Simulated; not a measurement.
# CuF2 (P2_1/c): probes of nuclei, edges and cores

Aim: for CuF2 (P2_1/c) in the cell below, make these runs: field gradients and densities at the nuclei; the cell as listed in the source, atoms relaxed; band edges over the zone; levels beside the band edges.

Method: DFT r²SCAN, scalar-relativistic, plane waves, PAW.

The runs add the D3(BJ) dispersion term to the functional named.

**1. Starting point**

Symmetry: P2_1/c, No. 14, monoclinic system. Conventional cell: a = 3.314 Å, b = 4.515 Å, c = 5.293 Å, α = 90.00°, β = 120.77°, γ = 90.00°. Cu (site symmetry -1) has 4 F at 1.90 to 1.91 Å as nearest neighbours. F (site symmetry 1) is surrounded by 2 Cu at 1.90 to 1.91 Å.

Coordinates:

```xyz
12
Lattice="2.7443 0.0000 -4.5258 0.0000 4.5150 0.0000 3.8838 0.0000 4.5788" Properties=species:S:1:pos:R:3 pbc="T T T"
Cu    0.0000    0.0000    0.0000
Cu   -1.3721    2.2575    2.2629
F     0.0330    1.3635    1.3180
F     1.9089    3.6210    0.9714
F     0.5368    3.1515    3.2343
F    -1.3391    0.8940    3.5809
Cu    3.3141    0.0000    0.0265
Cu    1.9419    2.2575    2.2894
F     3.3471    1.3635    1.3445
F     5.2229    3.6210    0.9980
F     3.8508    3.1515    3.2608
F     1.9749    0.8940    3.6074
```

An earlier run at r²SCAN left this cell at 11.341 Å³/atom and 0.02 GPa (6×6×4 mesh). The large moments point both ways and cancel.

**2. Field gradients and densities at the nuclei**

File input.yaml:

```yaml
crystal:
  lattice:
    - [2.7442860854, 0.0, -4.5257564738]
    - [0.0, 4.5149765422, 0.0]
    - [3.8838180245, 0.0, 4.5788439631]
  atoms:
    - { symbol: Cu, position: [0.0, 0.0, 0.0], spin: 0.82 }
    - { symbol: Cu, position: [-0.5, 0.5, 0.0], spin: -0.82 }
    - { symbol: F, position: [-0.1648057771, 0.3019933552, 0.124951445] }
    - { symbol: F, position: [0.1648057771, 0.8019933552, 0.375048555] }
    - { symbol: F, position: [-0.3351942239, 0.6980066442, 0.3750485552] }
    - { symbol: F, position: [-0.6648057761, 0.1980066442, 0.1249514448] }
    - { symbol: Cu, position: [0.5, 0.0, 0.5], spin: -0.82 }
    - { symbol: Cu, position: [0.0, 0.5, 0.5], spin: 0.82 }
    - { symbol: F, position: [0.3351942239, 0.3019933558, 0.6249514448] }
    - { symbol: F, position: [0.6648057761, 0.8019933558, 0.8750485552] }
    - { symbol: F, position: [0.1648057771, 0.6980066448, 0.875048555] }
    - { symbol: F, position: [-0.1648057771, 0.1980066448, 0.624951445] }
basis:
  ecutwfc: 500
  ecutrho_ratio: 4
kpoints:
  mp_grid: { grid: [6, 6, 4] }
hamiltonian:
  xc: r2scan
  dispersion: d3bj
scf:
  occupations: { method: gaussian, width: 0.05 }
output:
  forces: true
  stress: true
  eigenvalues: true
  populations: true
  efg: { contact_densities: true, quadrupole_moments_barn: { Cu: -0.22 } }
magnetization:
  spin_polarized: true
checkpoint:
  read: start.run
  write: ck
  compress: false
  write_wavefunctions: false
  write_every: 100000
```

The run starts from a saved state of the same cell, the folder start.run.

Command:

```console
$ dft run input.yaml --threads 8 --pin off --max-ram 22528MiB --backend cpu --events-out ev --progress --plain --runs-dir out
```

The log of the run:

```text
Warning: the engine holds no damping parameters fitted to this dispersion correction and functional, so the run takes those fitted to r2scan beside the three-body term, which d3bj leaves out (hamiltonian.dispersion, under Limitations)
Warning: RAYON_NUM_THREADS=8 ignored (pool sized by the plan → 8); use --threads N
Engine: dft, x86_64-unknown-linux-gnu
Pseudopotentials: kind: paw
Pseudopotential: Cu, paw, valence charge 19, recommended cutoff 500 eV (meta_gga), Cu.paw
Pseudopotential: F, paw, valence charge 7, recommended cutoff 500 eV (meta_gga), F.paw
Functional definition: r2SCAN
  parameter k0 = 0.174
  parameter k1 = 0.065
  parameter a1 = 4.9479
  exchange = r2scan_x(k0 = k0, k1 = k1, a1 = a1)
  correlation = r2scan_c
Crystal: 12 atoms, lattice volume = 136.094 Å³
Basis set: ecut = 500 eV, 3457 PW (Γ), exchange–correlation on 160×144×180 points (64 copies of the dense FFT grid, shifted against one another)
Bands: 82, of which v1, the nominal top of the filled ones, is band 66 counted from 1 (65 counted from 0)
Symmetry: 4 space group operations
Space group: P21/c (ITA 14), of the structure as read, at distance tolerance 5.1e-5 Å
Magnetic group: BNS 14.80 (UNI 87), of the structure as read, at distance tolerance 5.1e-5 Å
k-points: 56 of 144
Non-local potential: Cu, projectors of the file, l = 0: 3, l = 1: 2, l = 2: 3, l = 3: 1
Non-local potential: F, projectors of the file, l = 0: 2, l = 1: 2, l = 2: 1
PAW form: soft (Blöchl's): semilocal exchange-correlation on the pseudo side does not see the compensation charge
PAW frozen core: Cu, regenerated for the run's functional (the file was generated under x = pbe(κ = 0.804, μ = 0.2195149727645171), c = pbe(β = 0.06672455060314922))
PAW frozen core: F, regenerated for the run's functional (the file was generated under x = pbe(κ = 0.804, μ = 0.2195149727645171), c = pbe(β = 0.06672455060314922))
PAW one-centre angular grid: Cu, 590 points (default); XC on 160 Gauss nodes
PAW one-centre angular grid: F, 302 points (default); XC on 160 Gauss nodes
Initial density: read from a saved state, or passed on in memory by an earlier SCF of this step, an earlier step, the calling program or the single point that the run made first
Stability of the state it starts from, as read at its close in the collinear treatment: not read, because the mixer in use, unlike msr1, does not test its closes by its own steps (another_mixer); its run was given moments
Starting moments: Σ|m| = 3.28 μB on 4 of 12 sites; this step starts from the density that it was given
Initial wavefunctions: pseudopotential atomic-orbital guess
Functional: x = r2scan, c = r2scan; τ floored in thin density (d = 2e-4 eV/Å³)
the translation (0.5, 0, 0.5) carries every atom to within crystal.symmetry.tolerance of an atom of its element with the starting moment reversed, but both spin channels are solved: the run starts from a saved state that isn't shown to keep it, or this solve from the single point that its walk made first
iter 1 solved again at ethr=2.10e-7 eV; its pass at ethr=3.10e-3 eV (dr2=2.77e-4 eV) is discarded
SCF iter   1: F=—  HF=-33002.633127 eV  |F-HF|=—  |Δ(HF+E_count)|=         —  Δρ=4.04e-7 (↑4.04e-7 ↓3.96e-7)  dr2=3.36e-10  dr2_τ=2.21e-11  dr2_m=8.15e-12  M=0.000 μB ∫|m|=3.721 μB  β_m=0.30  ethr=2.10e-7  ⟨swp⟩=3.1  Hψ=55907  notcnv=0
eigensolver tolerance schedule: the retry pair's looser diagonalisation over-reported the residual by 824282.14 of it (diagonalisation noise at an unbounded share of the residual, at the tolerance the schedule requests for it); recorded, not acted on — ethr = c·dr2/N_el stays at c = 1.0e-1
preconditioner: auto → Resta (q_TF=auto, 2.714 Å⁻¹)  ε∞=4.6  [insulator: Δε(μ)=1.341 eV  Ē_g=16.734 eV  σ=0.050 eV  W_gap=1.00  n_scr=42 (ndim 8)  ℏωp=31.8 eV  f_vac=0.178  D(μ)=0.00/eV (n_scr^D=0)  ε∞_Penn≈4.6]
spin=Collinear: Resta preconditioning applied to the charge; magnetization (m = ρ↑ − ρ↓) channel mixes plain (no charge-response kernel on spin).
SCF iter   2: F=—  HF=-33002.633127 eV  |F-HF|=—  |Δ(HF+E_count)|=   2.53e-7  Δρ=1.94e-7 (↑1.94e-7 ↓1.94e-7)  dr2=7.78e-11  dr2_τ=2.00e-11  dr2_m=1.92e-12  M=0.000 μB ∫|m|=3.721 μB  β_m=0.30  ethr=1.00e-12  ⟨swp⟩=6.2  Hψ=35463  notcnv=0  κ⁻¹=1.0e0(r=1)
SCF iter   3: F=-33002.633127 eV  HF=-33002.633127 eV  |F-HF|=2.18e-11  |Δ(HF+E_count)|=  2.18e-11  Δρ=1.07e-7 (↑1.07e-7 ↓1.07e-7)  dr2=1.63e-11  dr2_τ=2.36e-12  dr2_m=1.86e-12  M=0.000 μB ∫|m|=3.721 μB  ethr=1.00e-12  ⟨swp⟩=1.0  Hψ=18816  notcnv=0
SCF 1 converged in 3 iterations: F = -33002.633127 eV  dr2 = 1.63e-11
this state was not tested for a lower state beside it, because the mixer in use, unlike msr1, does not test its closes by its own steps (another_mixer; see scf.mixing.algorithm and scf.lower_state_search)
SCF converged after 3 iterations
Magnetization: 0.0000 μB (66.0000 up, 66.0000 down)
Absolute magnetization: 3.6811 μB (∫|ρ↑−ρ↓|, with the PAW one-centre terms)
Spin contamination: 1.8665 ħ² per cell (⟨S²⟩ above its minimum at these occupations)
Per-site moments (μB) at R_I (Å): [(0.743114816379327, 0.7823742318877246), (-0.7431148179586117, 0.7823742311453735), (-0.0003239576694596891, 0.7823742318877246), (-0.0003239576694594787, 0.7823742318877246), (0.0003239576803012024, 0.7823742311453735), (0.00032395768030131706, 0.7823742311453735), (-0.7431148179586123, 0.7823742311453734), (0.743114816379325, 0.7823742318877246), (0.0003239576803011371, 0.7823742311453734), (0.00032395768030126247, 0.7823742311453736), (-0.000323957669459413, 0.7823742318877247), (-0.0003239576694594639, 0.7823742318877247)]
Free energy (F): -33002.633127 eV
Harris-Foulkes:  -33002.633127 eV  (|F-HF|=2.18e-11)
Internal energy: -33002.633127 eV  (E = F + TS)
E sigma→0 (E₀):  -33002.633127 eV
Fermi energy:    6.599080 eV
--- Per-component energies (eV) ---
  E_band       = -2538.134691
  E_kinetic    = 2838.347820
  E_local      = -25227.494269  (includes V_loc(G=0)·N_el)
  E_nonlocal   = 2166.728012
  E_hartree    = 10743.804940
  E_xc         = -959.295807
  E_vxc        = -1409.394821  (∫ρ·V_xc dr)
  E_paw        = -8326.400115  (= ΣΔE_a)
  E_vpaw       = -2493.909556  (= ΣTr[D̂ρ^β])
  E_aug_tail   = 0.009063  (compensation charges beyond the density's cutoff)
  E_vtau       = 99.969692  (kinetic-family band-sum trace: ∫τ·v_τ [+ j·A + Jᵃ·Aᵃ] dr)
  E_ewald      = -14236.039839
  E_disp       = -0.837369  (pairwise vdW)
  E_core_change = -1.455564  (= ΣΔE_core)
  E_smearing   = -0.000000  (= −TS)
  E_closure    = 0.000000  (closes the sum)
  Σ components = -33002.633127   (vs F -33002.633127, Δ=0.00e0)
--- Forces (eV/Å), atoms counted from 1 ---
  atom   1  Cu     0.00000000     0.00000000     0.00000000
  atom   2  Cu     0.00000000     0.00000000     0.00000000
  atom   3  F      0.00160412     0.00030182     0.00004942
  atom   4  F     -0.00160412     0.00030182    -0.00004942
  atom   5  F     -0.00160411    -0.00030182    -0.00004945
  atom   6  F      0.00160411    -0.00030182     0.00004945
  atom   7  Cu     0.00000000     0.00000000    -0.00000000
  atom   8  Cu     0.00000000     0.00000000     0.00000000
  atom   9  F      0.00160411     0.00030182     0.00004945
  atom  10  F     -0.00160411     0.00030182    -0.00004945
  atom  11  F     -0.00160412    -0.00030182    -0.00004942
  atom  12  F      0.00160412    -0.00030182     0.00004942
  max |Σ_I F_I| component: 5.42e-20 eV/Å
--- Stress (GPa, compression-positive) ---
        0.021380      -0.000000      -0.011758
       -0.000000       0.013579      -0.000000
       -0.011703      -0.000000       0.015864
  P = ⅓ Tr σ = 0.0169 GPa (0.169 kbar)
--- PAW observables at the nuclei: V_zz in 10²¹ V/m², potentials from the cell's mean, atoms counted from 1 ---
  atom   1  Cu V_zz =   -19.566675   η = 0.0741   by run symmetry: allowed   C_q = +104.0864 MHz
            electrostatic potential = -3752.328841 V   contact ρ = 147401.818799 e/Å³   contact ρ_s (e/Å³): all electrons -1.756715, valence +0.824665
  atom   2  Cu V_zz =   -19.566675   η = 0.0741   by run symmetry: allowed   C_q = +104.0864 MHz
            electrostatic potential = -3752.328841 V   contact ρ = 147401.818800 e/Å³   contact ρ_s (e/Å³): all electrons +1.756715, valence -0.824665
  atom   3  F  V_zz =   +11.385715   η = 0.8237   by run symmetry: allowed
            electrostatic potential = -737.584001 V   contact ρ = 3120.390994 e/Å³   contact ρ_s (e/Å³): all electrons -0.052875, valence -0.054598
  atom   4  F  V_zz =   +11.385715   η = 0.8237   by run symmetry: allowed
            electrostatic potential = -737.584001 V   contact ρ = 3120.390994 e/Å³   contact ρ_s (e/Å³): all electrons -0.052875, valence -0.054598
  atom   5  F  V_zz =   +11.385715   η = 0.8237   by run symmetry: allowed
            electrostatic potential = -737.584001 V   contact ρ = 3120.390994 e/Å³   contact ρ_s (e/Å³): all electrons +0.052875, valence +0.054598
  atom   6  F  V_zz =   +11.385715   η = 0.8237   by run symmetry: allowed
            electrostatic potential = -737.584001 V   contact ρ = 3120.390994 e/Å³   contact ρ_s (e/Å³): all electrons +0.052875, valence +0.054598
  atom   7  Cu V_zz =   -19.566675   η = 0.0741   by run symmetry: allowed   C_q = +104.0864 MHz
            electrostatic potential = -3752.328841 V   contact ρ = 147401.818800 e/Å³   contact ρ_s (e/Å³): all electrons +1.756715, valence -0.824665
  atom   8  Cu V_zz =   -19.566675   η = 0.0741   by run symmetry: allowed   C_q = +104.0864 MHz
            electrostatic potential = -3752.328841 V   contact ρ = 147401.818799 e/Å³   contact ρ_s (e/Å³): all electrons -1.756715, valence +0.824665
  atom   9  F  V_zz =   +11.385715   η = 0.8237   by run symmetry: allowed
            electrostatic potential = -737.584001 V   contact ρ = 3120.390994 e/Å³   contact ρ_s (e/Å³): all electrons +0.052875, valence +0.054598
  atom  10  F  V_zz =   +11.385715   η = 0.8237   by run symmetry: allowed
            electrostatic potential = -737.584001 V   contact ρ = 3120.390994 e/Å³   contact ρ_s (e/Å³): all electrons +0.052875, valence +0.054598
  atom  11  F  V_zz =   +11.385715   η = 0.8237   by run symmetry: allowed
            electrostatic potential = -737.584001 V   contact ρ = 3120.390994 e/Å³   contact ρ_s (e/Å³): all electrons -0.052875, valence -0.054598
  atom  12  F  V_zz =   +11.385715   η = 0.8237   by run symmetry: allowed
            electrostatic potential = -737.584001 V   contact ρ = 3120.390994 e/Å³   contact ρ_s (e/Å³): all electrons -0.052875, valence -0.054598
--- Band table (eV; the first three rows and the last of 112) ---
  k-point 0 ↑: bands = ["-110.6947", "-110.6947", "-109.2643", "-109.2643", "-67.0711", "-67.0711", "-66.9748", "-66.9747", "-65.4278", "-65.4277", "-65.2033", "-65.2032", "-65.1885", "-65.1885", "-64.9943", "-64.9942", "-18.6774", "-18.1931", "-18.0536", "-18.0267", "-17.9115", "-17.8898", "-17.8270", "-17.8210", "-1.5247", "-0.9170", "-0.6497", "-0.3722", "0.1112", "0.1197", "0.2240", "0.2530", "0.4426", "0.6215", "0.7745", "0.9216", "0.9410", "1.0210", "1.4944", "1.5021", "1.5853", "2.3739", "2.4933", "2.5480", "2.7326", "2.8324", "2.8371", "3.0074", "3.3802", "3.3924", "3.7382", "3.8302", "3.8323", "3.9532", "4.0426", "4.1381", "4.3451", "4.4923", "4.5263", "4.5471", "4.7110", "4.8470", "4.9480", "5.4988", "5.7177", "5.9291", "7.6802", "7.7147", "9.9392", "14.7964", "15.3297", "15.5026", "15.6021", "16.2085", "16.4683", "16.6059", "19.0261", "19.5088", "20.2299", "20.4531", "20.6638", "20.7416"]
  k-point 1 ↑: bands = ["-110.6947", "-110.6947", "-109.2643", "-109.2643", "-67.0711", "-67.0711", "-66.9748", "-66.9747", "-65.4278", "-65.4277", "-65.2033", "-65.2032", "-65.1885", "-65.1885", "-64.9943", "-64.9942", "-18.6255", "-18.3113", "-18.0141", "-17.9834", "-17.9355", "-17.8958", "-17.8220", "-17.8150", "-1.4114", "-0.9391", "-0.6304", "-0.4111", "-0.0026", "0.1355", "0.1826", "0.5034", "0.5552", "0.5664", "0.5864", "1.0361", "1.0690", "1.1007", "1.3462", "1.5445", "1.5635", "2.0962", "2.4202", "2.4858", "2.6911", "2.6932", "2.7773", "2.9908", "3.3997", "3.4034", "3.8038", "3.8717", "3.8901", "3.9791", "4.1073", "4.1851", "4.3918", "4.5202", "4.5521", "4.5733", "4.8247", "4.8260", "4.9977", "5.3317", "5.6384", "5.8172", "7.6692", "7.6921", "10.4536", "13.4482", "15.6655", "15.7376", "16.0356", "16.5321", "16.8497", "17.0405", "18.7424", "19.5147", "19.7937", "19.9190", "20.2179", "20.6044"]
  k-point 2 ↑: bands = ["-110.6947", "-110.6947", "-109.2643", "-109.2643", "-67.0711", "-67.0711", "-66.9748", "-66.9748", "-65.4277", "-65.4277", "-65.2032", "-65.2032", "-65.1885", "-65.1885", "-64.9943", "-64.9943", "-18.4873", "-18.4873", "-17.9794", "-17.9794", "-17.9216", "-17.9216", "-17.8140", "-17.8140", "-1.1424", "-1.1424", "-0.5309", "-0.5309", "0.0391", "0.0391", "0.3179", "0.3179", "0.5403", "0.5403", "1.0503", "1.0503", "1.2950", "1.2950", "1.3397", "1.3397", "1.4484", "1.4484", "2.5184", "2.5184", "2.5393", "2.5393", "2.8839", "2.8839", "3.4121", "3.4121", "3.8734", "3.8734", "3.9654", "3.9654", "4.2006", "4.2006", "4.4607", "4.4607", "4.6474", "4.6474", "4.9156", "4.9156", "5.0620", "5.0620", "5.6056", "5.6056", "7.6644", "7.6644", "11.7735", "11.7735", "15.8906", "15.8906", "16.5682", "16.5682", "17.4016", "17.4016", "18.8494", "18.8494", "19.4647", "19.4647", "20.1154", "20.1154"]
  k-point 55 ↓: bands = ["-110.6947", "-110.6947", "-109.2643", "-109.2643", "-67.0711", "-67.0711", "-66.9748", "-66.9748", "-65.4277", "-65.4277", "-65.2032", "-65.2032", "-65.1885", "-65.1885", "-64.9943", "-64.9943", "-18.2087", "-18.2087", "-18.0543", "-18.0543", "-17.9981", "-17.9981", "-17.9588", "-17.9588", "-1.1465", "-1.1465", "-0.6368", "-0.6368", "0.1962", "0.1962", "0.3857", "0.3857", "0.7704", "0.7704", "1.0256", "1.0256", "1.2520", "1.2520", "1.6799", "1.6799", "1.8236", "1.8236", "1.9104", "1.9104", "2.2647", "2.2647", "2.5662", "2.5662", "3.6379", "3.6379", "3.7597", "3.7597", "3.9361", "3.9361", "4.1169", "4.1169", "4.4307", "4.4307", "4.5112", "4.5112", "4.8138", "4.8138", "5.2090", "5.2090", "5.7972", "5.7972", "7.3932", "7.3932", "13.9956", "13.9956", "14.8902", "14.8902", "15.5628", "15.5628", "16.0255", "16.0255", "19.8413", "19.8413", "19.9683", "19.9683", "20.6590", "20.6590"]
--- Löwdin populations: 12 sites ---
  site symbol       q [e]    m [muB]
     0     Cu     17.5974     0.7016
     1     Cu     17.5974    -0.7016
     2      F      7.6331     0.0013
     3      F      7.6331     0.0013
     4      F      7.6331    -0.0013
     5      F      7.6331    -0.0013
     6     Cu     17.5974    -0.7016
     7     Cu     17.5974     0.7016
     8      F      7.6331    -0.0013
     9      F      7.6331    -0.0013
    10      F      7.6331     0.0013
    11      F      7.6331     0.0013
  spilling = 0.004133 (of n_electrons = 132.000000)
```

It took 40 s on 8 threads of Intel Xeon at 2.50GHz (Skylake/Cascade Lake), shared host; peak memory 1.9 GiB.

Read off: volume 11.341 Å³/atom, pressure 0.02 GPa, mesh gap 1.34 eV, moments in the atoms' spheres Cu 0.74, -0.74 μB.

| site | Vzz (10²¹ V/m²) | η | isotope | CQ (MHz) |
| --- | --- | --- | --- | --- |
| Cu1 | -19.567 | 0.07 | 63Cu | 104.09 |
| Cu2 | -19.567 | 0.07 | 63Cu | 104.09 |
| F3 | 11.386 | 0.82 | - | - |
| F4 | 11.386 | 0.82 | - | - |
| F5 | 11.386 | 0.82 | - | - |
| F6 | 11.386 | 0.82 | - | - |
| Cu7 | -19.567 | 0.07 | 63Cu | 104.09 |
| Cu8 | -19.567 | 0.07 | 63Cu | 104.09 |
| F9 | 11.386 | 0.82 | - | - |
| F10 | 11.386 | 0.82 | - | - |
| F11 | 11.386 | 0.82 | - | - |
| F12 | 11.386 | 0.82 | - | - |

(Part 1 of 4 ends here.)
